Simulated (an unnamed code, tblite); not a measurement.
# The cluster B4F2: which isomer is lowest

Aim: relax the candidate shapes of the cluster B4F2 that a cheap search turned up, and see how the levels of theory order them.

The runs use the unnamed code, Gaussian basis; relaxed with PBE-D4/def2-SVP, singlet.

1 further run of the same task is left out (it didn't finish). Runs told in other sessions of the task aren't counted.

## (1) The system as given

6 atoms, charge 0, spin multiplicity 1.

Atoms are counted from 1 here; the program's logs count them from 0.

Bond lengths: B1–B2 1.479 Å, B1–B3 1.496 Å, B2–B4 1.496 Å, B3–F5 1.295 Å, B4–F6 1.295 Å. Angles: B2–B1–B3 179.8°, B1–B2–B4 179.4°, B1–B3–F5 179.8°, B2–B4–F6 179.6°.

As a file:

```xyz
6

B     0.7207   -0.0090    0.1669
B    -0.7242   -0.0030   -0.1504
B     2.1824   -0.0109    0.4852
B    -2.1828    0.0135   -0.4840
F     3.4472   -0.0160    0.7644
F    -3.4433    0.0254   -0.7821
```

A search from random starts with GFN2-xTB found 3 distinct shapes; 3 go on here. The structure above is candidate A, which lies 0.00 eV above the lowest at that level; B lies 0.21 eV above the lowest at that level; C lies 0.57 eV above the lowest at that level.

## (2) Relaxing candidate A

The input, in.yaml:

```yaml
crystal:
  periodic: [false, false, false]
  atoms:
    - {symbol: B, position_ang: [0.720680, -0.009000, 0.166890]}
    - {symbol: B, position_ang: [-0.724200, -0.003000, -0.150400]}
    - {symbol: B, position_ang: [2.182420, -0.010920, 0.485200]}
    - {symbol: B, position_ang: [-2.182780, 0.013480, -0.484020]}
    - {symbol: F, position_ang: [3.447190, -0.015980, 0.764370]}
    - {symbol: F, position_ang: [-3.443310, 0.025430, -0.782050]}
basis:
  gaussian: {orbitals: def2-SVP}
hamiltonian: {xc: pbe, dispersion: d4}
scf: {omitted_lower_state_checks: [starts]}
output: {orbitals: {seedname: orbitals}}
relax: {f_tol: 0.02, max_steps: 100}
```

Started as:

```
$ dft run in.yaml --threads 4 --pin off --events-out ev --progress --plain --max-ram 3916MiB
```

Log, shortened:

```text
Functional definition: PBE
  name "PBE"
  cite "Perdew, Burke & Ernzerhof, Phys. Rev. Lett. 77, 3865 (1996) doi:10.1103/PhysRevLett.77.3865"
  parent pbe
[...]
912 factors; their error is unknown
[...]
mean field -8121.20129503 eV, -298.4486428445 hartree, gradient 3.7e-5 eV, S^2 0.000000; 0 other end points of the search recorded, 0 dependent functions left out
[...]
reference -8121.20132792 eV, -298.4486440532 hartree; 19, 19 occupied and 65, 65 virtual orbitals, 912 factors
relax step   1: F+E_penalty+E_count = -8121.32675012 eV  Δ(F+E_penalty+E_count) = +0.000e0 eV  max|allowed force component| = 2.116e0 eV/Å  Δτ_max = 0.0000 Å  (30 SCF iters, accepted)
[...]
relax step   2: F+E_penalty+E_count = -8121.42125119 eV  Δ(F+E_penalty+E_count) = -9.450e-2 eV  max|allowed force component| = 5.584e-1 eV/Å  Δτ_max = 0.0460 Å  (28 SCF iters, accepted)
[...]
relax step   3: F+E_penalty+E_count = -8121.42765096 eV  Δ(F+E_penalty+E_count) = -6.400e-3 eV  max|allowed force component| = 9.813e-3 eV/Å  Δτ_max = 0.0155 Å  (28 SCF iters, accepted)
[...]
912 factors; their error is unknown
[...]
mean field -8121.30415856 eV, -298.4524230093 hartree, gradient 5.2e-5 eV, S^2 0.000000; 0 other end points of the search recorded, 0 dependent functions left out
[...]
reference -8121.30419152 eV, -298.4524242205 hartree; 19, 19 occupied and 65, 65 virtual orbitals, 912 factors
Total energy: -8121.42768392 eV, -298.4569624826 hartree
Atom 0 at     0.729618    -0.007087     0.167138 Å, force     0.004679     0.000833     0.000931 eV/Å
Atom 1 at    -0.731953     0.000142    -0.156901 Å, force    -0.004601     0.003665    -0.002162 eV/Å
Atom 2 at     2.242003    -0.012411     0.500129 Å, force    -0.009481    -0.003194     0.001474 eV/Å
Atom 3 at    -2.242058     0.013298    -0.499899 Å, force     0.009813    -0.003464    -0.002695 eV/Å
Atom 4 at     3.499733    -0.017665     0.778204 Å, force     0.001506     0.001310    -0.001213 eV/Å
Atom 5 at    -3.497343     0.023733    -0.788681 Å, force    -0.001917     0.000851     0.003666 eV/Å
Dipole moment:     0.000417     0.001705    -0.001828 e Å
Checks for a lower state left out: starts
```

Run time: 2.1 s. Hardware: 4 threads of Arm Neoverse V2, shared host.

Relaxation path:

```
step  energy from step 1 (eV)  largest force component (eV/Å)
   1                   0.0000                          2.1162
   2                  -0.0945                          0.5584
   3                  -0.1009                          0.0098
```

Distances of close pairs at the start and the end, largest changes first:

```
 bond  before (Å)  after (Å)  change (Å)
B1–B3       1.496      1.549      +0.053
B2–B4       1.496      1.549      +0.052
B1–B2       1.479      1.497      +0.018
B4–F6       1.295      1.288      -0.007
B3–F5       1.295      1.288      -0.007
```

## (3) Relaxing candidate B

The input, in.yaml:

```yaml
crystal:
  periodic: [false, false, false]
  atoms:
    - {symbol: B, position_ang: [-0.442660, 0.483700, 1.155960]}
    - {symbol: B, position_ang: [-0.686650, -0.462560, -0.095530]}
    - {symbol: B, position_ang: [0.688410, 0.464500, 0.096070]}
    - {symbol: B, position_ang: [0.443940, -0.483540, -1.155330]}
    - {symbol: F, position_ang: [0.941650, -0.935180, -2.308520]}
    - {symbol: F, position_ang: [-0.944690, 0.933080, 2.307350]}
basis:
  gaussian: {orbitals: def2-SVP}
hamiltonian: {xc: pbe, dispersion: d4}
scf: {omitted_lower_state_checks: [starts]}
output: {orbitals: {seedname: orbitals}}
relax: {f_tol: 0.02, max_steps: 100}
```

Launched as before.

Log, shortened:

```text
Functional definition: PBE
  name "PBE"
  cite "Perdew, Burke & Ernzerhof, Phys. Rev. Lett. 77, 3865 (1996) doi:10.1103/PhysRevLett.77.3865"
  parent pbe
[...]
912 factors; their error is unknown
[...]
mean field -8121.60010215 eV, -298.4632987359 hartree, gradient 1.1e-5 eV, S^2 0.000000; 0 other end points of the search recorded, 0 dependent functions left out
[...]
reference -8121.60013211 eV, -298.4632998369 hartree; 19, 19 occupied and 65, 65 virtual orbitals, 912 factors
relax step   1: F+E_penalty+E_count = -8121.71445136 eV  Δ(F+E_penalty+E_count) = +0.000e0 eV  max|allowed force component| = 2.064e0 eV/Å  Δτ_max = 0.0000 Å  (31 SCF iters, accepted)
[...]
relax step   3: F+E_penalty+E_count = -8121.80870184 eV  Δ(F+E_penalty+E_count) = +3.042e-2 eV  max|allowed force component| = 1.674e0 eV/Å  Δτ_max = 0.1127 Å  (42 SCF iters, rejected (line search))
[...]
912 factors; their error is unknown
mean field -8121.94915975 eV, -298.4761263660 hartree, gradient 2.4e-5 eV, S^2 0.000000; 0 other end points of the search recorded, 0 dependent functions left out
[...]
reference -8121.94918967 eV, -298.4761274656 hartree; 19, 19 occupied and 65, 65 virtual orbitals, 912 factors
Total energy: -8122.06227014 eV, -298.4802830960 hartree
Atom 0 at    -0.329533     0.613686     1.253337 Å, force     0.005527     0.006221     0.003441 eV/Å
Atom 1 at    -0.669088    -0.455448    -0.100329 Å, force     0.003415    -0.006625    -0.012988 eV/Å
Atom 2 at     0.669052     0.455540     0.100279 Å, force    -0.003429     0.006118     0.013247 eV/Å
Atom 3 at     0.329559    -0.613775    -1.253294 Å, force    -0.005572    -0.005423    -0.003906 eV/Å
Atom 4 at     1.027578    -0.898957    -2.330583 Å, force    -0.003944     0.002848     0.008188 eV/Å
Atom 5 at    -1.027568     0.898954     2.330591 Å, force     0.004003    -0.003138    -0.007982 eV/Å
Dipole moment:     0.000023    -0.000034     0.000013 e Å
Checks for a lower state left out: starts
```

It took 6.5 s on 4 threads of Arm Neoverse V2, shared host.

Relaxation path: (the energy doesn't fall at every step)

```
step  energy from step 1 (eV)  largest force component (eV/Å)
   1                   0.0000                          2.0635
   2                  -0.1247                          0.8244
   3                  -0.0943                          1.6741
   4                  -0.2075                          0.4883
   5                  -0.2596                          1.0192
   6                  -0.3073                          0.6617
   7                  -0.3427                          0.1073
   8                  -0.3464                          0.1165
   9                  -0.3478                          0.0132
```

Distances of close pairs at the start and the end, largest changes first:

```
 bond  before (Å)  after (Å)  change (Å)
B1–B2       1.588      1.758      +0.170
B3–B4       1.589      1.758      +0.169
B2–B3       1.669      1.631      -0.038
B4–F5       1.335      1.315      -0.020
B1–F6       1.334      1.315      -0.019
B1–B3       1.550      1.534      -0.017
B2–B4       1.550      1.534      -0.016
```

## (4) Relaxing candidate C

The input, in.yaml:

```yaml
crystal:
  periodic: [false, false, false]
  atoms:
    - {symbol: B, position_ang: [0.062910, -0.207020, 0.918930]}
    - {symbol: B, position_ang: [-0.175450, 1.426850, -0.596020]}
    - {symbol: B, position_ang: [-0.112340, 1.292670, 0.894110]}
    - {symbol: B, position_ang: [-0.036310, -0.032690, -0.951370]}
    - {symbol: F, position_ang: [0.034760, -1.085540, -1.753700]}
    - {symbol: F, position_ang: [0.226430, -1.394280, 1.488040]}
basis:
  gaussian: {orbitals: def2-SVP}
hamiltonian: {xc: pbe, dispersion: d4}
scf: {omitted_lower_state_checks: [starts]}
output: {orbitals: {seedname: orbitals}}
relax: {f_tol: 0.02, max_steps: 100}
```

Same command.

Log, shortened:

```text
Functional definition: PBE
  name "PBE"
  cite "Perdew, Burke & Ernzerhof, Phys. Rev. Lett. 77, 3865 (1996) doi:10.1103/PhysRevLett.77.3865"
  parent pbe
[...]
912 factors; their error is unknown
[...]
mean field -8120.94019343 eV, -298.4390475377 hartree, gradient 3.9e-5 eV, S^2 0.000000; 0 other end points of the search recorded, 0 dependent functions left out
[...]
reference -8120.94022369 eV, -298.4390486496 hartree; 19, 19 occupied and 65, 65 virtual orbitals, 912 factors
relax step   1: F+E_penalty+E_count = -8121.07973920 eV  Δ(F+E_penalty+E_count) = +0.000e0 eV  max|allowed force component| = 1.464e0 eV/Å  Δτ_max = 0.0000 Å  (27 SCF iters, accepted)
[...]
relax step   5: F+E_penalty+E_count = -8121.31963399 eV  Δ(F+E_penalty+E_count) = -1.507e-2 eV  max|allowed force component| = 3.443e-1 eV/Å  Δτ_max = 0.0499 Å  (33 SCF iters, accepted)
[...]
912 factors; their error is unknown
mean field -8121.48509531 eV, -298.4590723124 hartree, gradient 2.5e-5 eV, S^2 0.000000; 0 other end points of the search recorded, 0 dependent functions left out
[...]
reference -8121.48512631 eV, -298.4590734516 hartree; 19, 19 occupied and 65, 65 virtual orbitals, 912 factors
Total energy: -8121.62039389 eV, -298.4640444433 hartree
Atom 0 at     0.028658    -0.005053     1.162909 Å, force    -0.000188     0.001147    -0.000002 eV/Å
Atom 1 at    -0.118252     1.037998    -0.316694 Å, force     0.000221    -0.001551     0.000614 eV/Å
Atom 2 at    -0.136916     1.538557     1.116372 Å, force    -0.000423     0.003785    -0.001440 eV/Å
Atom 3 at    -0.021772    -0.102337    -1.351771 Å, force    -0.000448     0.004829     0.004739 eV/Å
Atom 4 at     0.076513    -1.181173    -2.040602 Å, force     0.000396    -0.004274    -0.003323 eV/Å
Atom 5 at     0.171769    -1.288003     1.429777 Å, force     0.000441    -0.003936    -0.000588 eV/Å
Dipole moment:     0.019128    -0.271204    -0.404160 e Å
Checks for a lower state left out: starts
```

It took 13 s on 4 threads of Arm Neoverse V2, shared host.

Relaxation path:

```
step  energy from step 1 (eV)  largest force component (eV/Å)
   1                   0.0000                          1.4639
   2                  -0.1331                          0.9014
   3                  -0.1849                          0.5050
   4                  -0.2248                          0.4354
   5                  -0.2399                          0.3443
   6                  -0.2542                          0.4551
   7                  -0.3217                          0.8488
   8                  -0.3490                          1.2394
   9                  -0.4479                          0.3270
  10                  -0.4886                          0.4196
  11                  -0.4960                          0.4196
  12                  -0.5171                          0.2832
  13                  -0.5365                          0.1560
  14                  -0.5362                          0.2962
  15                  -0.5380                          0.2210
  16                  -0.5384                          0.1527
  17                  -0.5404                          0.0561
  18                  -0.5406                          0.0396
  19                  -0.5406                          0.0048
```

Distances of close pairs at the start and the end, largest changes first:

```
 bond  before (Å)  after (Å)  change (Å)
B1–B4       1.881      2.517      +0.636
B1–B2       2.241      1.816      -0.425
B1–B3       1.510      1.553      +0.043
B4–F5       1.326      1.284      -0.042
B2–B4       1.509      1.543      +0.034
B2–B3       1.497      1.518      +0.021
B1–F6       1.327      1.318      -0.009
```

Contacts that opened: B1–B4 1.88 to 2.52 Å.

## (5) The relaxed candidates

```
candidate  point group     bonds (count, mean Å)  energy above the lowest (kJ/mol)
        A        Dinfh  B–B 3, 1.53; B–F 2, 1.29                              61.2
        B          C2h  B–B 5, 1.64; B–F 2, 1.31                               0.0
        C           Cs  B–B 4, 1.61; B–F 2, 1.30                              42.6
```

## (6) Candidate A, GFN1-xTB

Tight binding, by tblite at 300 K electronic temperature and without a spin-polarisation term:

```python
tblite.interface.Calculator('GFN1-xTB', numbers, positions, charge=0, uhf=0).singlepoint()
```

Energy -432.5238 eV, HOMO -10.13 eV, LUMO -8.50 eV.

## (7) Candidate A, GFN2-xTB

Tight binding, by tblite at 300 K electronic temperature and without a spin-polarisation term:

```python
tblite.interface.Calculator('GFN2-xTB', numbers, positions, charge=0, uhf=0).singlepoint()
```

Energy -389.8021 eV, HOMO -8.21 eV, LUMO -6.95 eV.

## (8) Candidate A, PBE0-D4/def2-TZVP

start.molden holds the orbitals of an earlier run on this state, given as this run's starting guess.

The input, in.yaml:

```yaml
crystal:
  periodic: [false, false, false]
  atoms:
    - {symbol: B, position_ang: [0.729618, -0.007087, 0.167138]}
    - {symbol: B, position_ang: [-0.731953, 0.000142, -0.156901]}
    - {symbol: B, position_ang: [2.242003, -0.012411, 0.500129]}
    - {symbol: B, position_ang: [-2.242058, 0.013298, -0.499899]}
    - {symbol: F, position_ang: [3.499733, -0.017665, 0.778204]}
    - {symbol: F, position_ang: [-3.497343, 0.023733, -0.788681]}
basis:
  gaussian: {orbitals: def2-TZVP, initial_orbitals: start.molden}
hamiltonian: {xc: pbe0, dispersion: d4}
scf: {omitted_lower_state_checks: [starts]}
output: {orbitals: {seedname: orbitals}}
```

Launched as before.

Log:

```text
Functional definition: PBE0
  name "PBE0"
  cite "Adamo & Barone, J. Chem. Phys. 110, 6158 (1999) doi:10.1063/1.478522"
  cite "Perdew, Burke & Ernzerhof, Phys. Rev. Lett. 77, 3865 (1996) doi:10.1103/PhysRevLett.77.3865"
  parent pbe
  parameter a = 0.25
  parameter kappa = 0.804
  parameter beta = 0.06672455060314922
  exchange = (1 - a)*pbe_x(kappa = kappa, mu = beta*pi^2/3) + a*exact_x
  correlation = pbe_c(beta = beta)
these checks for a lower state are left out or cut short: starts
988 factors; their error is unknown
mean field evaluation 1: about -8025.1641 eV, gradient 2.6e2 eV
mean field evaluation 2: about -8076.9263 eV, gradient 6.8e1 eV
mean field evaluation 4: about -8126.5067 eV, gradient 3.4e1 eV
mean field evaluation 8: about -8130.7141 eV, gradient 2.4e-1 eV
mean field -8130.71420484 eV, -298.7982358320 hartree, gradient 1.3e-5 eV, S^2 0.000000; 0 other end points of the search recorded, 0 dependent functions left out
reference -8130.71423728 eV, -298.7982370241 hartree; 19, 19 occupied and 167, 167 virtual orbitals, 988 factors
Total energy: -8130.81864334 eV, -298.8020738758 hartree
Checks for a lower state left out: starts
```

Wall time 2 s (4 threads of Arm Neoverse V2, shared host).

Report: HOMO -6.03 eV, LUMO -3.08 eV.

## (9) Candidate A, PBE-D4/def2-TZVP

Edit in.yaml of step 8 so:

```diff
@@ -11,4 +11,4 @@
   gaussian: {orbitals: def2-TZVP, initial_orbitals: start.molden}
-hamiltonian: {xc: pbe0, dispersion: d4}
+hamiltonian: {xc: pbe, dispersion: d4}
 scf: {omitted_lower_state_checks: [starts]}
-output: {orbitals: {seedname: orbitals}}
+output: {forces: true, orbitals: {seedname: orbitals}}
```

Launched as before.

Log, shortened:

```text
Functional definition: PBE
  name "PBE"
  cite "Perdew, Burke & Ernzerhof, Phys. Rev. Lett. 77, 3865 (1996) doi:10.1103/PhysRevLett.77.3865"
  parent pbe
[...]
988 factors; their error is unknown
[...]
mean field -8130.85728034 eV, -298.8034937595 hartree, gradient 1.5e-5 eV, S^2 0.000000; 0 other end points of the search recorded, 0 dependent functions left out
[...]
reference -8130.85732485 eV, -298.8034953953 hartree; 19, 19 occupied and 167, 167 virtual orbitals, 988 factors
Total energy: -8130.98081726 eV, -298.8080336575 hartree
Atom 0 at     0.729618    -0.007087     0.167138 Å, force    -0.202277     0.002096    -0.045179 eV/Å
Atom 1 at    -0.731953     0.000142    -0.156901 Å, force     0.202894     0.004223     0.041806 eV/Å
Atom 2 at     2.242003    -0.012411     0.500129 Å, force    -0.238226    -0.002309    -0.048975 eV/Å
Atom 3 at    -2.242058     0.013298    -0.499899 Å, force     0.238407    -0.005536     0.048323 eV/Å
Atom 4 at     3.499733    -0.017665     0.778204 Å, force    -0.194466     0.002184    -0.044627 eV/Å
Atom 5 at    -3.497343     0.023733    -0.788681 Å, force     0.193668    -0.000658     0.048651 eV/Å
Dipole moment:     0.000384     0.001598    -0.001684 e Å
Checks for a lower state left out: starts
```

Wall time 1.3 s (4 threads of Arm Neoverse V2, shared host).

Report: HOMO -5.32 eV, LUMO -3.70 eV.

## (10) Candidate A, r2SCAN-D4/def2-TZVP

Edit in.yaml of step 9 so:

```diff
@@ -11,4 +11,4 @@
   gaussian: {orbitals: def2-TZVP, initial_orbitals: start.molden}
-hamiltonian: {xc: pbe, dispersion: d4}
+hamiltonian: {xc: r2scan, dispersion: d4}
 scf: {omitted_lower_state_checks: [starts]}
-output: {forces: true, orbitals: {seedname: orbitals}}
+output: {orbitals: {seedname: orbitals}}
```

The command is unchanged.

Log:

```text
Functional definition: r2SCAN
  name "r2SCAN"
  cite "Furness, Kaplan, Ning, Perdew & Sun, J. Phys. Chem. Lett. 11, 8208 (2020) doi:10.1021/acs.jpclett.0c02405"
  cite "Furness, Kaplan, Ning, Perdew & Sun, J. Phys. Chem. Lett. 11, 9248 (2020) doi:10.1021/acs.jpclett.0c03077"
  parent r2scan
  parameter k0 = 0.174
  parameter k1 = 0.065
  parameter a1 = 4.9479
  exchange = r2scan_x(k0 = k0, k1 = k1, a1 = a1)
  correlation = r2scan_c
these checks for a lower state are left out or cut short: starts
988 factors; their error is unknown
mean field evaluation 1: about -8136.0367 eV, gradient 5.1e0 eV
mean field evaluation 2: about -8136.0751 eV, gradient 4.8e-2 eV
mean field evaluation 4: about -8136.0733 eV, gradient 1.2e-4 eV
mean field -8136.07329225 eV, -298.9951786616 hartree, gradient 2.3e-5 eV, S^2 0.000000; 0 other end points of the search recorded, 0 dependent functions left out
reference -8136.07330556 eV, -298.9951791508 hartree; 19, 19 occupied and 167, 167 virtual orbitals, 988 factors
Total energy: -8136.10285029 eV, -298.9962648996 hartree
Checks for a lower state left out: starts
```

Run time: 2.3 s. Hardware: 4 threads of Arm Neoverse V2, shared host.

From the report: HOMO -5.42 eV, LUMO -3.62 eV.

## (11) Candidate A, HF/def2-TZVP

Edit in.yaml of step 10 so:

```diff
@@ -11,3 +11,3 @@
   gaussian: {orbitals: def2-TZVP, initial_orbitals: start.molden}
-hamiltonian: {xc: r2scan, dispersion: d4}
+hamiltonian: {xc: hf}
 scf: {omitted_lower_state_checks: [starts]}
```

The command is unchanged.

Log, shortened:

```text
Functional definition: HF
  name "HF"
  cite "Fock, Z. Phys. 61, 126 (1930) doi:10.1007/BF01340294"
  parent pbe
[...]
1294 factors; their error is unknown
[...]
mean field -8098.97183559 eV, -297.6317252777 hartree, gradient 2.0e-6 eV, S^2 0.000000; 0 other end points of the search recorded, 0 dependent functions left out
reference -8098.97183559 eV, -297.6317252777 hartree; 19, 19 occupied and 167, 167 virtual orbitals, 1294 factors
Total energy: -8098.97183559 eV, -297.6317252777 hartree
Checks for a lower state left out: starts
```

It took 27 s on 4 threads of Arm Neoverse V2, shared host.

HOMO -7.53 eV, LUMO 0.06 eV.

## (12) Candidate A, PBE-QIDH/def2-TZVP

Edit in.yaml of step 11 so:

```diff
@@ -11,4 +11,3 @@
   gaussian: {orbitals: def2-TZVP, initial_orbitals: start.molden}
-hamiltonian: {xc: hf}
+hamiltonian: {xc: {name: PBE-QIDH}}
 scf: {omitted_lower_state_checks: [starts]}
-output: {orbitals: {seedname: orbitals}}
```

Same command.

Log, shortened:

```text
Functional definition: PBE-QIDH
  name "PBE-QIDH"
  cite "Brémond, Sancho-García, Pérez-Jiménez & Adamo, J. Chem. Phys. 141, 031101 (2014) doi:10.1063/1.4890314"
  cite "Perdew, Burke & Ernzerhof, Phys. Rev. Lett. 77, 3865 (1996) doi:10.1103/PhysRevLett.77.3865"
[...]
1212 factors; integrals over basis functions are off by at most 1.2e-3 eV
[...]
mean field -8120.13123940 eV, -298.4093190254 hartree, gradient 1.3e-6 eV, S^2 0.000000; 0 other end points of the search recorded, 0 dependent functions left out; unrestricted orbitals would lower it
6 core orbitals not correlated: weight in the atoms' cores, before any rotation towards them, 1.000 or more for the frozen orbitals, at most 0.000 for the correlated occupied ones
reference -8120.13125177 eV, -298.4093194798 hartree; 13, 13 occupied and 167, 167 virtual orbitals, 1212 factors
second order -27.83442427 eV of doubles, -0.00000000 eV of singles
Total energy: -8129.40939319 eV, -298.7502848882 hartree
Checks for a lower state left out: starts
```

It took 3.5 s on 4 threads of Arm Neoverse V2, shared host.

 Doubts: restricted state is unstable towards broken spin symmetry.

(Part 1 of 2 ends here.)
